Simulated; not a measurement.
**NaSb: a trial structure relaxed**

Where does NaSb go from the start given, structure reported for this formula (P2_1/c, No. 14)?

Program: an electronic-structure code. Level of theory: DFT PBE, scalar-relativistic, plane waves, PAW. These are calculated values, not measurements.

1 further run of the same task is left out (it didn't finish).

**1. Starting point**

It takes space group P2_1/c (No. 14, monoclinic). Conventional cell: a = 6.800 Å, b = 6.340 Å, c = 12.480 Å, α = 90.00°, β = 117.60°, γ = 90.00°. Na (site symmetry 1) is surrounded by 6 Sb at 3.13 to 3.52 Å. Around Na (site symmetry 1) lie 6 Sb at 3.17 to 3.42 Å and 1 Na at 3.44 Å. Around Sb (site symmetry 1) lie 2 Sb at 2.84 to 2.86 Å and 6 Na at 3.13 to 3.42 Å. Sb (site symmetry 1) is surrounded by 2 Sb at 2.84 to 2.86 Å and 6 Na at 3.17 to 3.52 Å.

Coordinates:

```
Na Sb
1.0
     6.80000    0.00000    0.00000
     0.00000    6.34000    0.00000
    -5.78193    0.00000   11.05982
Na Sb
8 8
Direct
  0.21080 0.38920 0.32510
  0.78920 0.88920 0.17490
  0.78920 0.61080 0.67490
  0.21080 0.11080 0.82510
  0.21790 0.67250 0.04090
  0.78210 0.17250 0.45910
  0.78210 0.32750 0.95910
  0.21790 0.82750 0.54090
  0.30760 0.89940 0.29540
  0.69240 0.39940 0.20460
  0.69240 0.10060 0.70460
  0.30760 0.60060 0.79540
  0.29320 0.15990 0.10510
  0.70680 0.65990 0.39490
  0.70680 0.84010 0.89490
  0.29320 0.34010 0.60510
```

**2. Quick check of gap, pressure and forces**

input.yaml reads:

```yaml
crystal:
  lattice:
    - [6.8, 0.0, 0.0]
    - [0.0, 6.34, 0.0]
    - [-5.78193, 0.0, 11.05982]
  atoms:
    - { symbol: Na, position: [0.2108, 0.3892, 0.3251] }
    - { symbol: Na, position: [0.7892, 0.8892, 0.1749] }
    - { symbol: Na, position: [0.7892, 0.6108, 0.6749] }
    - { symbol: Na, position: [0.2108, 0.1108, 0.8251] }
    - { symbol: Na, position: [0.2179, 0.6725, 0.0409] }
    - { symbol: Na, position: [0.7821, 0.1725, 0.4591] }
    - { symbol: Na, position: [0.7821, 0.3275, 0.9591] }
    - { symbol: Na, position: [0.2179, 0.8275, 0.5409] }
    - { symbol: Sb, position: [0.3076, 0.8994, 0.2954] }
    - { symbol: Sb, position: [0.6924, 0.3994, 0.2046] }
    - { symbol: Sb, position: [0.6924, 0.1006, 0.7046] }
    - { symbol: Sb, position: [0.3076, 0.6006, 0.7954] }
    - { symbol: Sb, position: [0.2932, 0.1599, 0.1051] }
    - { symbol: Sb, position: [0.7068, 0.6599, 0.3949] }
    - { symbol: Sb, position: [0.7068, 0.8401, 0.8949] }
    - { symbol: Sb, position: [0.2932, 0.3401, 0.6051] }
basis:
  ecutwfc: 420
kpoints:
  mp_grid: { grid: [4, 4, 2] }
hamiltonian:
  xc: pbe
scf:
  occupations: { method: gaussian, width: 0.1 }
  lower_state_search: "off"
output:
  forces: true
  stress: true
  eigenvalues: true
```

Run with:

```
$ dft run input.yaml --threads 4 --pin off --max-ram 10240MiB --backend cpu --events-out ev --progress --plain --runs-dir out
```

The program printed, shortened:

```text
Warning: RAYON_NUM_THREADS=4 ignored (pool sized by the plan → 4); use --threads N
[...]
Pseudopotentials: kind: paw
Pseudopotential: Na, paw, valence charge 9, recommended cutoff 420 eV (normal), Na.paw
Pseudopotential: Sb, paw, valence charge 15, recommended cutoff 420 eV (normal), Sb.paw
Functional definition: PBE
[...]
Crystal: 16 atoms, lattice volume = 476.811 Å³
Basis set: ecut = 420 eV, 9315 PW (Γ), exchange–correlation on 96×90×180 points (8 copies of the dense FFT grid, shifted against one another)
Bands: 116, of which v1, the nominal top of the filled ones, is band 96 counted from 1 (95 counted from 0)
Symmetry: 4 space group operations
Space group: P21/c (ITA 14), of the structure as read, at distance tolerance 7.8e-5 Å
k-points: 18 of 32
[...]
SCF iter   1: F=—  HF=-63772.493001 eV  |F-HF|=—  |Δ(HF+E_count)|=         —  Δρ=1.36e-3  dr2=1.52e-2  ethr=1.77e-3  ⟨swp⟩=6.3  Hψ=7847  notcnv=0  defer=28
[...]
SCF iter   7: F=-63772.483808 eV  HF=-63772.483808 eV  |F-HF|=8.96e-9  |Δ(HF+E_count)|=   5.71e-9  Δρ=3.12e-6  dr2=4.09e-8  ethr=5.21e-11  ⟨swp⟩=10.3  Hψ=8015  notcnv=0
[...]
SCF converged after 7 iterations
Free energy (F): -63772.483808 eV
[...]
E sigma→0 (E₀):  -63772.483801 eV
Entropy (-TS):   -0.000014 eV (-0.001 meV/atom)
Fermi energy:    6.012068 eV
[...]
--- Forces (eV/Å), atoms counted from 1 ---
  atom   1  Na     0.16481652     0.05224306     0.04986356
  atom   2  Na    -0.16481652     0.05224306    -0.04986356
  atom   3  Na    -0.16481652    -0.05224306    -0.04986356
  atom   4  Na     0.16481652    -0.05224306     0.04986356
  atom   5  Na     0.14094402    -0.13159953    -0.00431268
  atom   6  Na    -0.14094402    -0.13159953     0.00431268
  atom   7  Na    -0.14094402     0.13159953     0.00431268
  atom   8  Na     0.14094402     0.13159953    -0.00431268
[...]
--- Stress (GPa, compression-positive) ---
        0.931661       0.000000       0.108396
        0.000000       0.894183       0.000000
        0.108396       0.000000       0.962003
  P = ⅓ Tr σ = 0.9293 GPa (9.293 kbar)
--- Band table (eV; the first three rows and the last of 18) ---
[...]
```

Wall time 25 s (4 threads of Arm Neoverse N1, shared host); peak memory 1.7 GiB.

Read-out: pressure 0.9 GPa, largest force 0.25 eV/Å, gap on this mesh 0.51 eV. By this gap the next run takes a mesh of 6×6×4 and a smearing of 0.02 eV.

**3. The relaxation**

input.yaml, as its differences from that of step 2:

```diff
@@ -25,3 +25,3 @@
 kpoints:
-  mp_grid: { grid: [4, 4, 2] }
+  mp_grid: { grid: [6, 6, 4] }
 hamiltonian:
@@ -29,4 +29,3 @@
 scf:
-  occupations: { method: gaussian, width: 0.1 }
-  lower_state_search: "off"
+  occupations: { method: gaussian, width: 0.02 }
 output:
@@ -35 +34,6 @@
   eigenvalues: true
+relax:
+  adjacent_minimum: "off"
+  f_tol: 0.01
+  max_steps: 80
+  cell: { stress_tol: 0.05 }
```

Run with:

```
$ dft run input.yaml --threads 4 --pin off --max-ram 10240MiB --backend cpu --events-out ev --progress --plain --runs-dir out
```

The program printed:

```text
Warning: RAYON_NUM_THREADS=4 ignored (pool sized by the plan → 4); use --threads N
Engine: dft, aarch64-unknown-linux-gnu
Pseudopotentials: kind: paw
Pseudopotential: Na, paw, valence charge 9, recommended cutoff 420 eV (normal), Na.paw
Pseudopotential: Sb, paw, valence charge 15, recommended cutoff 420 eV (normal), Sb.paw
Functional definition: PBE
  parameter kappa = 0.804
  parameter beta = 0.06672455060314922
  exchange = pbe_x(kappa = kappa, mu = beta*pi^2/3)
  correlation = pbe_c(beta = beta)
Crystal: 16 atoms, lattice volume = 476.811 Å³
Basis set: ecut = 420 eV, 9315 PW (Γ), exchange–correlation on 96×90×180 points (8 copies of the dense FFT grid, shifted against one another)
Bands: 116, of which v1, the nominal top of the filled ones, is band 96 counted from 1 (95 counted from 0)
Symmetry: 4 space group operations
Space group: P21/c (ITA 14), of the structure as read, at distance tolerance 7.8e-5 Å
k-points: 56 of 144
Non-local potential: Na, projectors of the file, l = 0: 3, l = 1: 2, l = 2: 1
Non-local potential: Sb, projectors of the file, l = 0: 2, l = 1: 2, l = 2: 2, l = 3: 2
PAW form: soft (Blöchl's): semilocal exchange-correlation on the pseudo side does not see the compensation charge
PAW one-centre angular grid: Na, 110 points (default); XC on 64 Gauss nodes
PAW one-centre angular grid: Sb, 590 points (default); XC on 64 Gauss nodes
Initial density: superposition of atomic densities (neutral atoms: chi_scale 0, normalization atom), corrected by the library's trained network
Initial wavefunctions: pseudopotential atomic-orbital guess
Functional: x = pbe(κ = 0.804, μ = 0.2195149727645171), c = pbe(β = 0.06672455060314922)
SCF iter   1: F=—  HF=-63772.499153 eV  |F-HF|=—  |Δ(HF+E_count)|=         —  Δρ=1.33e-3  dr2=1.49e-2  ethr=1.77e-3  ⟨swp⟩=6.1  Hψ=23726  notcnv=0  defer=182
preconditioner: auto → Resta (q_TF=auto, 2.345 Å⁻¹)  ε∞=3.5  [insulator: Δε(μ)=0.519 eV  Ē_g=7.443 eV  σ=0.020 eV  W_gap=1.00  n_scr=112 (ndim 8)  ℏωp=11.8 eV  f_vac=0.010  D(μ)=0.00/eV (n_scr^D=0)  ε∞_Penn≈3.5]
SCF iter   2: F=—  HF=-63772.489458 eV  |F-HF|=—  |Δ(HF+E_count)|=   9.69e-3  Δρ=6.80e-4  dr2=3.65e-3  ethr=7.78e-6  ⟨swp⟩=2.1  Hψ=12927  notcnv=0  defer=765
SCF iter   3: F=—  HF=-63772.489765 eV  |F-HF|=—  |Δ(HF+E_count)|=   3.07e-4  Δρ=2.94e-4  dr2=4.14e-4  ethr=1.90e-6  ⟨swp⟩=2.0  Hψ=10658  notcnv=0  defer=765
SCF iter   4: F=—  HF=-63772.489780 eV  |F-HF|=—  |Δ(HF+E_count)|=   1.54e-5  Δρ=1.18e-4  dr2=6.36e-5  ethr=2.15e-7  ⟨swp⟩=2.9  Hψ=10146  notcnv=0  defer=765
SCF iter   5: F=—  HF=-63772.489681 eV  |F-HF|=—  |Δ(HF+E_count)|=   9.96e-5  Δρ=2.10e-5  dr2=2.50e-6  ethr=3.31e-8  ⟨swp⟩=2.0  Hψ=10658  notcnv=0  defer=765
SCF iter   6: F=—  HF=-63772.489682 eV  |F-HF|=—  |Δ(HF+E_count)|=   1.53e-6  Δρ=1.05e-5  dr2=3.33e-7  ethr=1.30e-9  ⟨swp⟩=2.0  Hψ=11106  notcnv=0  defer=765
SCF iter   7: F=-63772.489682 eV  HF=-63772.489682 eV  |F-HF|=4.03e-9  |Δ(HF+E_count)|=   3.55e-9  Δρ=2.33e-6  dr2=2.27e-8  ethr=5.21e-11  ⟨swp⟩=12.6  Hψ=31666  notcnv=0
SCF 1 converged in 7 iterations: F = -63772.489682 eV  dr2 = 2.27e-8
relax step   1: F+E_penalty+E_count = -63772.48968238 eV  Δ(F+E_penalty+E_count) = +0.000e0 eV  max|allowed force component| = 2.121e-1 eV/Å  Δτ_max = 0.0000 Å  P = +0.926 GPa  Ω = 476.811 Å³  (7 SCF iters, dr2 threshold 1.00e-7 eV, accepted)
[... from here on, the SCF cycles and remarks between the steps are left out ...]
relax step   2: F+E_penalty+E_count = -63772.57591319 eV  Δ(F+E_penalty+E_count) = -8.623e-2 eV  max|allowed force component| = 2.304e-1 eV/Å  Δτ_max = 0.0755 Å  P = -0.329 GPa  Ω = 489.084 Å³  energy of the carried Pulay correction = -1.334e-3 eV  (6 SCF iters, dr2 threshold 1.60e-6 eV, accepted)
relax step   3: F+E_penalty+E_count = -63772.61912346 eV  Δ(F+E_penalty+E_count) = -4.321e-2 eV  max|allowed force component| = 4.288e-2 eV/Å  Δτ_max = 0.0412 Å  P = -0.108 GPa  Ω = 489.700 Å³  energy of the carried Pulay correction = -1.400e-3 eV  (5 SCF iters, dr2 threshold 1.60e-6 eV, accepted)
relax step   4: F+E_penalty+E_count = -63772.61941982 eV  Δ(F+E_penalty+E_count) = -2.964e-4 eV  max|allowed force component| = 5.473e-2 eV/Å  Δτ_max = 0.0655 Å  P = +0.038 GPa  Ω = 486.882 Å³  energy of the carried Pulay correction = -1.097e-3 eV  (7 SCF iters, dr2 threshold 1.15e-7 eV, rejected (line search))
relax step   5: F+E_penalty+E_count = -63772.62535987 eV  Δ(F+E_penalty+E_count) = -6.236e-3 eV  max|allowed force component| = 1.732e-2 eV/Å  Δτ_max = 0.0327 Å  P = -0.001 GPa  Ω = 487.662 Å³  energy of the carried Pulay correction = -1.181e-3 eV  (9 SCF iters, accepted)
relax step   6: F+E_penalty+E_count = -63772.62623020 eV  Δ(F+E_penalty+E_count) = -8.703e-4 eV  max|allowed force component| = 1.248e-2 eV/Å  Δτ_max = 0.0107 Å  P = +0.012 GPa  Ω = 487.493 Å³  energy of the carried Pulay correction = -1.163e-3 eV  (6 SCF iters, dr2 threshold 1.87e-8 eV, accepted)
relax step   7: F+E_penalty+E_count = -63772.62634200 eV  Δ(F+E_penalty+E_count) = -1.118e-4 eV  max|allowed force component| = 3.263e-3 eV/Å  Δτ_max = 0.0046 Å  P = -0.004 GPa  Ω = 487.745 Å³  energy of the carried Pulay correction = -1.190e-3 eV  (6 SCF iters, dr2 threshold 9.74e-9 eV, accepted)
relax step   8: F+E_penalty+E_count = -63772.62743715 eV  Δ(F+E_penalty+E_count) = -1.095e-3 eV  max|allowed force component| = 3.269e-3 eV/Å  Δτ_max = 0.0000 Å  P = -0.007 GPa  Ω = 487.745 Å³  stress off target by 9.34e-3 GPa  SCF on the basis re-selected at this cell (its energy is not comparable with the rows above)  (6 SCF iters)
basis re-selected at this cell: Δ(F+E_penalty+E_count) = -1.095e-3 eV, ΔP = -0.002 GPa vs the last step (what re-selecting the basis moved, of the pressure what is left beyond the Pulay correction that the steps carried, after the strain that the cell walked since its last selection, with what the two solves' SCF thresholds leave and, on support functions, any second-order correction that the steps lacked; it is no measure of the basis error at this ecutwfc). This SCF's stress stands 9.34e-3 GPa from its target on what of the cell is left free (relax.cell.stress_tol is 5.00e-2 GPa) and its largest allowed force component is 3.27e-3 eV/Å (relax.f_tol is 1.00e-2 eV/Å): within both
SCF converged after 6 iterations
Free energy (F): -63772.627437 eV
Harris-Foulkes:  -63772.627437 eV  (|F-HF|=7.28e-12)
Internal energy: -63772.627437 eV  (E = F + TS)
E sigma→0 (E₀):  -63772.627437 eV
Fermi energy:    5.856477 eV
--- Per-component energies (eV) ---
  E_band       = -3402.303409
  E_kinetic    = 2622.127392
  E_local      = -25126.153147  (includes V_loc(G=0)·N_el)
  E_nonlocal   = 3821.566000
  E_hartree    = 10367.035003
  E_xc         = -1418.185387
  E_vxc        = -1169.347648  (∫ρ·V_xc dr)
  E_paw        = -38713.414200  (= ΣΔE_a)
  E_vpaw       = -4284.566138  (= ΣTr[D̂ρ^β])
  E_aug_tail   = -0.000256  (compensation charges beyond the density's cutoff)
  E_ewald      = -15325.602842
  E_smearing   = -0.000000  (= −TS)
  E_closure    = -0.000000  (closes the sum)
  Σ components = -63772.627437   (vs F -63772.627437, Δ=0.00e0)
--- Forces (eV/Å), atoms counted from 1 ---
  atom   1  Na    -0.00119160     0.00213114    -0.00006473
  atom   2  Na     0.00119160     0.00213114     0.00006473
  atom   3  Na     0.00119160    -0.00213114     0.00006473
  atom   4  Na    -0.00119160    -0.00213114    -0.00006473
  atom   5  Na     0.00063869    -0.00103787    -0.00052916
  atom   6  Na    -0.00063869    -0.00103787     0.00052916
  atom   7  Na    -0.00063869     0.00103787     0.00052916
  atom   8  Na     0.00063869     0.00103787    -0.00052916
  atom   9  Sb     0.00055644    -0.00326871     0.00274074
  atom  10  Sb    -0.00055644    -0.00326871    -0.00274074
  atom  11  Sb    -0.00055644     0.00326871    -0.00274074
  atom  12  Sb     0.00055644     0.00326871     0.00274074
  atom  13  Sb     0.00070524     0.00212299    -0.00132127
  atom  14  Sb    -0.00070524     0.00212299     0.00132127
  atom  15  Sb    -0.00070524    -0.00212299     0.00132127
  atom  16  Sb     0.00070524    -0.00212299    -0.00132127
  max |Σ_I F_I| component: 1.08e-19 eV/Å
--- Stress (GPa, compression-positive) ---
       -0.007637       0.000000      -0.002669
        0.000000      -0.007383       0.000000
       -0.002669       0.000000      -0.005154
  P = ⅓ Tr σ = -0.0067 GPa (-0.067 kbar)
--- Band table (eV; the first three rows and the last of 56) ---
  k-point 0: bands = ["-46.7950", "-46.7950", "-46.7944", "-46.7944", "-46.7464", "-46.7463", "-46.7463", "-46.7463", "-23.0400", "-23.0386", "-22.9931", "-22.9911", "-22.9800", "-22.9792", "-22.9753", "-22.9748", "-22.9005", "-22.9005", "-22.8974", "-22.8972", "-22.8731", "-22.8730", "-22.8544", "-22.8541", "-22.8229", "-22.8228", "-22.8121", "-22.8117", "-22.8045", "-22.8043", "-22.8038", "-22.8029", "-22.7934", "-22.7929", "-22.7662", "-22.7659", "-22.7618", "-22.7615", "-22.7549", "-22.7542", "-22.7247", "-22.7246", "-22.7218", "-22.7218", "-22.6931", "-22.6927", "-22.6899", "-22.6896", "-18.7374", "-18.7371", "-18.7240", "-18.7240", "-18.7122", "-18.7119", "-18.7118", "-18.7117", "-18.7025", "-18.7025", "-18.7025", "-18.7025", "-18.6733", "-18.6732", "-18.6728", "-18.6727", "-18.6630", "-18.6629", "-18.6618", "-18.6613", "-18.6608", "-18.6606", "-18.6599", "-18.6597", "-4.9530", "-4.7235", "-3.4231", "-3.1780", "-3.1142", "-3.0640", "-1.1426", "-1.1217", "2.0810", "2.4344", "2.5684", "2.5955", "3.2496", "3.2625", "3.3770", "3.5400", "3.9726", "4.2644", "4.3996", "4.3999", "4.6006", "4.7589", "5.0983", "5.3931", "6.2979", "6.6138", "6.6955", "6.7840", "6.7907", "7.2553", "7.5918", "7.9580", "8.2189", "8.7792", "9.0142", "9.2460", "9.3821", "9.5476", "9.9953", "10.0524", "10.3853", "10.3991", "10.4569", "10.7471"]
[... 3 lines left out ...]
--- Relaxed structure (7 steps of the walk, 6 accepted, 1 SCFs on fresh bases) ---
  F+E_penalty+E_count = -63772.62743715 eV   max|allowed force component| = 3.269e-3 eV/Å   (the final SCF, on the basis selected at the relaxed cell)
  cell:  # Å, volume = 487.7449 Å³
    - [6.812831552471434, 0.0, 0.00711255878385828]
    - [0.0, 6.412325882806857, 0.0]
    - [-5.781272282101804, 0.0, 11.15872706569454]
  atoms:
    - { symbol: Na, position: [0.2303056253061597, 0.40295438304667386, 0.32635915844863617] }
    - { symbol: Na, position: [0.7696943746938403, 0.902954383046674, 0.17364084155136392] }
    - { symbol: Na, position: [0.7696943746938402, 0.5970456169533261, 0.6736408415513641] }
    - { symbol: Na, position: [0.23030562530615978, 0.09704561695332607, 0.826359158448636] }
    - { symbol: Na, position: [0.23257365710387556, 0.6647171444177181, 0.041987663479899386] }
    - { symbol: Na, position: [0.7674263428961243, 0.1647171444177182, 0.4580123365201006] }
    - { symbol: Na, position: [0.7674263428961244, 0.3352828555822818, 0.9580123365201009] }
    - { symbol: Na, position: [0.23257365710387562, 0.8352828555822819, 0.5419876634798996] }
    - { symbol: Sb, position: [0.3071823418740133, 0.9065529512163853, 0.29741550447106047] }
    - { symbol: Sb, position: [0.6928176581259865, 0.4065529512163853, 0.2025844955289396] }
    - { symbol: Sb, position: [0.6928176581259864, 0.09344704878361465, 0.7025844955289396] }
    - { symbol: Sb, position: [0.30718234187401333, 0.5934470487836148, 0.7974155044710606] }
    - { symbol: Sb, position: [0.290704955250609, 0.16268390440298494, 0.10408309918623473] }
    - { symbol: Sb, position: [0.709295044749391, 0.662683904402985, 0.3959169008137653] }
    - { symbol: Sb, position: [0.7092950447493908, 0.837316095597015, 0.8959169008137652] }
    - { symbol: Sb, position: [0.2907049552506089, 0.33731609559701503, 0.6040830991862346] }
```

It took 14 min on 4 threads of Arm Neoverse N1, shared host; peak memory 2.7 GiB.

Relaxation path:

| step | E - E(step 1) (eV/cell) | largest force component (eV/Å) | pressure (GPa) | volume (Å³) |
| --- | --- | --- | --- | --- |
| 1 | 0.0000 | 0.2121 | 0.93 | 476.81 |
| 2 | -0.0862 | 0.2304 | -0.33 | 489.08 |
| 3 | -0.1294 | 0.0429 | -0.11 | 489.70 |
| 4 | -0.1297 | 0.0547 | 0.04 | 486.88 |
| 5 | -0.1357 | 0.0173 | 0.00 | 487.66 |
| 6 | -0.1365 | 0.0125 | 0.01 | 487.49 |
| 7 | -0.1367 | 0.0033 | 0.00 | 487.74 |
| 8 | -0.1378 | 0.0033 | -0.01 | 487.74 |

Step 1 is the start. Step 8 repeats the geometry before it on a plane-wave basis chosen anew for that cell, so its energy need not be comparable with the rows above. Step 4 was tried and not accepted.

|  | before | after | change |
| --- | --- | --- | --- |
| a (Å) | 6.800 | 6.813 | +0.2 % |
| b (Å) | 6.340 | 6.412 | +1.1 % |
| c (Å) | 12.480 | 12.567 | +0.7 % |
| β (°) | 117.60 | 117.33 | -0.2 % |
| volume (Å³/atom) | 29.80 | 30.48 | +2.3 % |
| shortest distance (Å) | 2.845 | 2.892 | +1.7 % |
| space group (0.01 Å) | P2_1/c | P2_1/c | same |

Forces and stress were held to the start's 4 operations: a distortion of lower symmetry was not tested.

**4. Results**

Formation energies count from the elements, computed with the same settings in runs not shown here.

```
                          quantity                                                                        value
                              cell  a = 6.813 Å, b = 6.412 Å, c = 12.567 Å, α = 90.00°, β = 117.33°, γ = 90.00°
                       space group                                                              P2_1/c (No. 14)
                            volume                                                                30.48 Å³/atom
                   gap on the mesh                                                                      0.50 eV
formation energy from the elements                                                               -0.337 eV/atom
```

**Reading.** The space group stayed P2_1/c, and from the first guess the volume went from 29.80 to 30.48 Å³/atom. With -0.34 eV/atom it lies under the elements, which doesn't yet make it stable against other compounds of them. Spin-orbit coupling is left out, which matters for the bands of Sb.

The gaps are Kohn-Sham values of a semilocal functional, not quasiparticle or optical gaps. Such gaps usually fall short of the measured ones; spin-orbit coupling, left out here, narrows gaps with Sb, so the two errors partly cancel.
